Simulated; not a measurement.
Crystal: LiRh.

```
Rh Li
1.0
     2.65230    0.00000    0.00000
    -1.32615    2.29696    0.00000
     0.00000    0.00000    4.32660
Rh Li
1 1
Direct
  0.66667 0.33333 0.00000
  0.00000 0.00000 0.50000
```

The cell comes from a database or a generator and needn't be the stable form of this composition.

* Program: an electronic-structure code
* Task: relaxation of cell and atoms
* Functional: PBEsol
* Potentials or basis: all-electron LAPW, scalar-relativistic
* Basis error allowed: 0.001 eV/atom
* k mesh: 11 × 11 × 6
* Occupations: fermi-dirac, width 0.05 eV
* Spin: no spin polarisation

At the start: volume 13.18 Å³/atom.

Q: Where does the relaxation end?

A: Over 5 steps the energy falls by 3.0 meV/atom and the volume is 12.92 Å³/atom (-1.9 %); space group P-6m2 (No. 187, to 0.05 Å).

Step by step:
```tsv
step	energy change (eV)	largest force (eV/Å)	volume (Å³)
1	0.0000	0.0000	26.36
2	-0.0045	0.0000	25.63
3	-0.0061	0.0000	25.86
4	-0.0061	0.0000	25.85
5	-0.0061	0.0000	25.85
```

Final structure:
```xyz
2
Lattice="2.6276 0.0000 0.0000 -1.3138 2.2756 0.0000 0.0000 0.0000 4.3223" Properties=species:S:1:pos:R:3 pbc="T T T"
Rh    1.3138    0.7585    0.0000
Li    0.0000    0.0000    2.1612
```

The PBEsol cell relaxation behind this (2 atoms in its input) needed 80 s of wall time on one thread of Intel Xeon at 2.5 GHz (Skylake/Cascade Lake), with a peak memory of 0.37 GiB. Command: `dft run input.yaml --threads 1 --pin off --max-ram 3072MiB --backend cpu --events-out ev --progress --plain --runs-dir out`. The host was shared, and the program was a development build.
